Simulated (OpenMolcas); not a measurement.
# InClF2 (SMILES [F][In]([F])[Cl]), step by step, part 3 of 3

OpenMolcas 26.06.

## 6. An energy scan at MC-PDFT[tPBE](2,2)/ANO-R1 (sfX2C, RICD fitting) (run 5)

File step5.input:

```
>>> COPY $CurrDir/step2.RasOrb $Project.RasOrb
>>> ForEach K in (1, 2, 3, 4, 5, 6, 7, 8, 9)

&GATEWAY
  Coord = $CurrDir/point$K.xyz
  Basis = ANO-R1
  Group = NoSym
  RICD

&SEWARD

&RASSCF
  FileOrb = $Project.RasOrb
  Spin = 1
  Nactel = 2 0 0
  Inactive = 41
  Ras2 = 2
  OrbListing = Nothing
  OrbAppear = Compact

&MCPDFT
  KSDFT = T:PBE
>>> EndDo
```

The run is started by

```console
$ export MOLCAS_MEM=1860
$ pymolcas step5.input > step5.log
```

The log of the run:

```text
--- Start Module: gateway ---

                                              &GATEWAY

                       available to each process: 1.9 GB of memory, 1 thread

++    Symmetry information:
      ---------------------

                    Character Table for C1

                             E
                    a        1  x, y, xy, Rz, z, xz, Ry, yz, Rx, I
--

++    Basis set information:
      ----------------------

      Basis set label: F.ANO-R...3S2P1D.

      Electronic valence basis set:
      ------------------
      Associated Effective Charge   9.000000 au
      Associated Actual Charge      9.000000 au
      Nuclear Model: Finite nucleus - Gaussian distribution
        Gaussian exponent, Xi/bohr**(-2):  5.35469E+08

      Shell  nPrim  nBasis  Cartesian Spherical Contaminant
         s      13       3        X
         p       8       2        X
         d       4       1                 X

      Basis set label: IN.ANO-R...6S5P3D1F.

      Electronic valence basis set:
      ------------------
      Associated Effective Charge  49.000000 au
      Associated Actual Charge     49.000000 au
      Nuclear Model: Finite nucleus - Gaussian distribution
        Gaussian exponent, Xi/bohr**(-2):  1.95486E+08

      Shell  nPrim  nBasis  Cartesian Spherical Contaminant
         s      23       6        X
         p      18       5        X
         d      12       3                 X
         f       6       1                 X

      Basis set label: F.ANO-R...3S2P1D.

      Electronic valence basis set:
      ------------------
      Associated Effective Charge   9.000000 au
      Associated Actual Charge      9.000000 au
      Nuclear Model: Finite nucleus - Gaussian distribution
        Gaussian exponent, Xi/bohr**(-2):  5.35469E+08

      Shell  nPrim  nBasis  Cartesian Spherical Contaminant
         s      13       3        X
         p       8       2        X
         d       4       1                 X

      Basis set label: CL.ANO-R...4S3P1D.

      Electronic valence basis set:
      ------------------
      Associated Effective Charge  17.000000 au
      Associated Actual Charge     17.000000 au
      Nuclear Model: Finite nucleus - Gaussian distribution
        Gaussian exponent, Xi/bohr**(-2):  3.84638E+08

      Shell  nPrim  nBasis  Cartesian Spherical Contaminant
         s      17       4        X
         p      11       3        X
         d       7       1                 X
--

++    Molecular structure info:
      -------------------------

                    ************************************************
                    **** Cartesian Coordinates / bohr, angstrom ****
                    ************************************************

     Center  Label                x              y              z                     x              y              z
        1      F1               0.835841       1.374553       3.053210              0.442308       0.727382       1.615689
        2      IN2             -0.187446       0.136593      -0.205623             -0.099192       0.072282      -0.108811
        3      F3               1.295611      -3.038525      -1.164092              0.685608      -1.607918      -0.616011
        4      CL4             -2.666215       2.052809      -2.480832             -1.410900       1.086300      -1.312800

                    ***************************************
                    *    InterNuclear Distances / bohr    *
                    ***************************************

               1 F1            2 IN2           3 F3            4 CL4
    1 F1       0.000000
    2 IN2      3.633132        0.000000
    3 F3       6.121460        3.633111        0.000000
    4 CL4      6.584075        3.872048        6.584190        0.000000

                    *******************************************
                    *    InterNuclear Distances / angstrom    *
                    *******************************************

               1 F1            2 IN2           3 F3            4 CL4
    1 F1       0.000000
    2 IN2      1.922571        0.000000
    3 F3       3.239337        1.922559        0.000000
    4 CL4      3.484143        2.049000        3.484203        0.000000
--

            Nuclear Potential Energy            517.60556320 au

--- Stop Module: gateway /rc=_RC_ALL_IS_WELL_ ---
--- Module gateway spent 9 seconds ---

--- Start Module: seward ---

                                              &SEWARD

                       available to each process: 1.9 GB of memory, 1 thread

               SEWARD will generate:
                  Multipole Moment integrals up to order  2
                  Kinetic Energy integrals
                  Nuclear Attraction integrals (finite nuclei - Gaussian type)
                  One-Electron Hamiltonian integrals
                  Velocity integrals
                  Relativistic X2C integrals
                  Orbital angular momentum around ( -0.3954   0.2974  -0.3965 )
                  Velocity quadrupole around ( -0.3954   0.2974  -0.3965 )
                  Atomic mean-field integrals
                  RI decomposed two-electron repulsion integrals stored Cholesky style
                   - acCD auxiliary basis
                   - CD Threshold:   1.00E-04

                   Integrals are discarded if absolute value <: 1.00E-14
                   Integral cutoff threshold is set to       <: 1.00E-16

            Nuclear Potential Energy            517.60556320 au

      Basis set specifications :
      Symmetry species         a
      Basis functions           89

--- Stop Module: seward /rc=_RC_ALL_IS_WELL_ ---
--- Module seward spent 6 seconds ---

[... 100 lines left out ...]
      Convergence after 13 iterations
[... 12 lines left out ...]
      conf/sym  11     Coeff  Weight
[... 14 lines left out ...]
      RASSCF energy for state  1                  -6538.42373656
[... 42 lines left out ...]
      Dipole Moment (debye):
[... 129 lines left out ...]
      Wave function energy weight                0.00
[... 240 lines left out ...]
      Nuclear repulsion energy =  493.50066057
[... 90 lines left out ...]
      printout of CI-coefficients larger than  0.05 for root  1
[... 9 lines left out ...]
      *                                                    Final results                                                     *
[... 19 lines left out ...]
::    RASSCF root number  1 Total energy:  -6538.45088238
[... 104 lines left out ...]
      Spin density orbitals for root   1 are written to the SPDORB.1 file
[... 117 lines left out ...]
      Total MCPDFT energy for state   1                                 -6541.79692029
[... 258 lines left out ...]
      Convergence after 16 iterations
[... 12 lines left out ...]
      conf/sym  11     Coeff  Weight
[... 14 lines left out ...]
      RASSCF energy for state  1                  -6538.44295204
[... 42 lines left out ...]
      Dipole Moment (debye):
[... 131 lines left out ...]
      Wave function energy weight                0.00
[... 240 lines left out ...]
      Nuclear repulsion energy =  449.38200655
[... 90 lines left out ...]
      printout of CI-coefficients larger than  0.05 for root  1
[... 9 lines left out ...]
      *                                                    Final results                                                     *
[... 19 lines left out ...]
::    RASSCF root number  1 Total energy:  -6538.41178151
[... 105 lines left out ...]
      Spin density orbitals for root   1 are written to the SPDORB.1 file
[... 117 lines left out ...]
      Total MCPDFT energy for state   1                                 -6541.75709660
[... 258 lines left out ...]
      Convergence after 13 iterations
[... 12 lines left out ...]
      conf/sym  11     Coeff  Weight
[... 14 lines left out ...]
      RASSCF energy for state  1                  -6538.37283966
[... 42 lines left out ...]
      Dipole Moment (debye):
[... 131 lines left out ...]
      Wave function energy weight                0.00
[... 240 lines left out ...]
      Nuclear repulsion energy =  401.20969642
[... 90 lines left out ...]
      printout of CI-coefficients larger than  0.05 for root  1
[... 9 lines left out ...]
      *                                                    Final results                                                     *
[... 19 lines left out ...]
::    RASSCF root number  1 Total energy:  -6538.34831673
[... 105 lines left out ...]
      Spin density orbitals for root   1 are written to the SPDORB.1 file
[... 117 lines left out ...]
      Total MCPDFT energy for state   1                                 -6541.67836808
[... 258 lines left out ...]
      Convergence after 10 iterations
[... 12 lines left out ...]
      conf/sym  11     Coeff  Weight
[... 14 lines left out ...]
      RASSCF energy for state  1                  -6538.34102683
[... 42 lines left out ...]
      Dipole Moment (debye):
[... 131 lines left out ...]
      Wave function energy weight                0.00
[... 240 lines left out ...]
      Nuclear repulsion energy =  360.82816207
[... 90 lines left out ...]
      printout of CI-coefficients larger than  0.05 for root  1
[... 9 lines left out ...]
      *                                                    Final results                                                     *
[... 19 lines left out ...]
::    RASSCF root number  1 Total energy:  -6538.33979101
[... 105 lines left out ...]
      Spin density orbitals for root   1 are written to the SPDORB.1 file
[... 117 lines left out ...]
      Total MCPDFT energy for state   1                                 -6541.66139768
[... 260 lines left out ...]
      Convergence after  7 iterations
[... 12 lines left out ...]
      conf/sym  11     Coeff  Weight
[... 14 lines left out ...]
      RASSCF energy for state  1                  -6538.33973329
[... 42 lines left out ...]
      Dipole Moment (debye):
[... 48 lines left out ...]
      NBO located      1.000 non-bonded electrons on atom IN2
      NBO located      1.000 non-bonded electrons on atom IN2
      NBO located      1.000 non-bonded electrons on atom IN2
      NBO located      1.000 non-bonded electrons on atom IN2
      NBO located      1.000 non-bonded electrons on atom IN2
      NBO located      1.000 non-bonded electrons on atom IN2
      NBO located      1.000 non-bonded electrons on atom IN2
      NBO located      1.000 non-bonded electrons on atom IN2
      NBO located      1.000 non-bonded electrons on atom IN2
      NBO located      1.000 non-bonded electrons on atom IN2
      NBO located      1.000 non-bonded electrons on atom IN2
      NBO located      1.000 non-bonded electrons on atom IN2
      NBO located      1.000 non-bonded electrons on atom IN2
      NBO located      1.000 non-bonded electrons on atom F3
      NBO located      1.001 non-bonded electrons on atom CL4
      NBO located      1.000 non-bonded electrons on atom CL4
      NBO located      1.000 non-bonded electrons on atom CL4
      NBO located      1.000 non-bonded electrons on atom CL4
      NBO located      1.000 non-bonded electrons on atom CL4
      NBO located      1.000 non-bonded electrons on atom CL4
      The remaining   11.221 electrons are to be considered as diffuse
--

--

      Average orbitals are written to the RASORB file
      Natural orbitals for root   1 are written to the RASORB.1 file
      Spin density orbitals for root   1 are written to the SPDORB.1 file

--- Stop Module: rasscf /rc=_RC_ALL_IS_WELL_ ---
--- Module rasscf spent 6 seconds ---

--- Start Module: mcpdft ---

                                              &MCPDFT

                       available to each process: 1.9 GB of memory, 1 thread

 ###############################################################################
 ###    WARNING: Deprecation warning: KSDF should be replaced                ###
 ###    with FUNC keyword                                                    ###
 ###############################################################################

++    Wave function specifications:
      -----------------------------

      Number of closed shell electrons          82
      Number of electrons in active shells       2
      Max number of holes in RAS1 space          0
      Max nr of electrons in RAS3 space          0
      Number of inactive orbitals               41
      Number of active orbitals                  2
      Number of secondary orbitals              46
      Spin quantum number                      0.0
      State symmetry                             1
      Number of CSFs                             3
      Number of RASSCF root(s) available         1
--

++    Orbital specifications:
      -----------------------

      Symmetry species                           1
                                                 a
      Frozen orbitals                            0
      Inactive orbitals                         41
      Active orbitals                            2
      RAS1 orbitals                              0
      RAS2 orbitals                              2
      RAS3 orbitals                              0
      Secondary orbitals                        46
      Deleted orbitals                           0
      Number of basis functions                 89
--

++    MCPDFT specifications:
      ----------------------

      Cholesky decomposition                     On
      Type of calculation                        MC-PDFT
      On-Top Functional                          T:PBE
      Exchange scaling factor                    1.00
      Correlation scaling factor                 1.00
      Wave function energy weight                0.00
--

      Numerical integration parameters
      --------------------------------
      Radial quadrature type:                         MHL
      Size of radial grid:                            75
      Lebedev angular grid:                           29
      Angular grid pruned with the crowding factor:  3.00E+00
                                 and fading factor:  6.00E+00
      Screening threshold for integral computation:   1.00E-11
      Radial quadrature accuracy:                     1.00E-25
      Maximum batch size:                             128
      AO values are stored on disk

++    DFT functional specifications:
      ------------------------------
      Using Libxc version: 6.2.2
      Please cite the following reference:
      S. Lehtola, C. Steigemann, M. J.T. Oliveira, and M. A.L. Marques.,  SoftwareX 7, 1–5 (2018) doi:10.1016/j.softx.2017.11.002

      * Perdew, Burke & Ernzerhof
        - J. P. Perdew, K. Burke, and M. Ernzerhof.,  Phys. Rev. Lett. 77, 3865 (1996) doi:10.1103/PhysRevLett.77.3865
        - J. P. Perdew, K. Burke, and M. Ernzerhof.,  Phys. Rev. Lett. 78, 1396 (1997) doi:10.1103/PhysRevLett.78.1396
      * Perdew, Burke & Ernzerhof
        - J. P. Perdew, K. Burke, and M. Ernzerhof.,  Phys. Rev. Lett. 77, 3865 (1996) doi:10.1103/PhysRevLett.77.3865
        - J. P. Perdew, K. Burke, and M. Ernzerhof.,  Phys. Rev. Lett. 78, 1396 (1997) doi:10.1103/PhysRevLett.78.1396
--
   File JOBOLD not found -- use JOBIPH.
      The MO-coefficients are taken from the file:
      JOBIPH
 Reference MC-SCF energies taken from JOBIPH

++    MC-PDFT RESULTS, STATE 0001
      ---------------------------

      MCSCF reference energy                                            -6538.33973329

      Integrated total density:                                                 84.000
      Integrated alpha density before functional transformation:                42.000
      Integrated  beta density before functional transformation:                42.000
      Integrated alpha density  after functional transformation:                42.999
      Integrated  beta density  after functional transformation:                41.001
      Integrated alpha tau     before functional transformation:                 0.000
      Integrated  beta tau     before functional transformation:                 0.000
      Integrated alpha tau      after functional transformation:                 0.000
      Integrated  beta tau      after functional transformation:                 0.000
      NOTE:
      Densities after transformation are intermediate quantities
      and should not be interpreted as real spin densities

      Exchange energy scaling factor                                          1.000000
      Correlation energy scaling factor                                       1.000000

      Integrated alpha exchange energy                                     -103.636804
      Integrated beta  exchange energy                                     -102.666733
      Integrated  correlation   energy                                       -3.879407

      Nuclear Repulsion energy                                            340.68943454
      CASSCF contribution energy                                        -6331.47826973
      On-top energy                                                      -210.18294401

      Total MCPDFT energy for state   1                                 -6541.66121373
--

::    MCPDFT root number  1 Total energy:  -6541.66121373

--- Stop Module: mcpdft /rc=_RC_ALL_IS_WELL_ ---
--- Module mcpdft spent 1 second ---

>>> END FOREACH

.##################.
.# Happy landing! #.
.##################.

    Timing: Wall=232.11 User=209.33 System=21.60
```

It took 3.9 min on 1 thread of AMD EPYC 7R43 (Zen 3), shared host; peak memory 0.28 GiB.

The scan, from its lowest point:

```csv
Cl4–In2 (Å),energy (kJ/mol)
2.049,62.7
2.277,0.0
2.505,22.8
2.846,104.6
3.301,215.8
3.871,311.3
4.554,348.7
5.465,355.8
6.831,356.3
```

## 7. What came out

What follows sums up all 3 parts.

| quantity | value |
| --- | --- |
| run 1, HF/ANO-R0: total energy | -6538.03591 Eh |
| run 1, HF/ANO-R0: dipole moment | 0.81 D |
| run 1, HF/ANO-R0: HOMO energy | -10.87 eV |
| run 1, HF/ANO-R0: LUMO energy | 1.61 eV |
| run 1, HF/ANO-R0: HOMO–LUMO gap | 12.48 eV |
| run 2, CASSCF(2,2)/ANO-R1: total energy | -6538.45088 Eh |
| run 2, CASSCF(2,2)/ANO-R1: dipole moment (CASSCF density) | 1.29 D |
| run 3, CASPT2(2,2)/ANO-R1: lowest energy of the scan | -6539.32851 Eh |
| run 4, SC-NEVPT2(2,2)/ANO-R1: lowest energy of the scan | -6539.32139 Eh |
| run 5, MC-PDFT[tPBE](2,2)/ANO-R1: lowest energy of the scan | -6541.79692 Eh |

**Reading.** Mulliken charges (run 1, HF/ANO-R0) run from -0.35 on F1 to +1.04 on In2; they depend strongly on the basis. Mulliken charges (run 2, CASSCF(2,2)/ANO-R1) run from -0.57 on F1 to +1.52 on In2; they depend strongly on the basis.
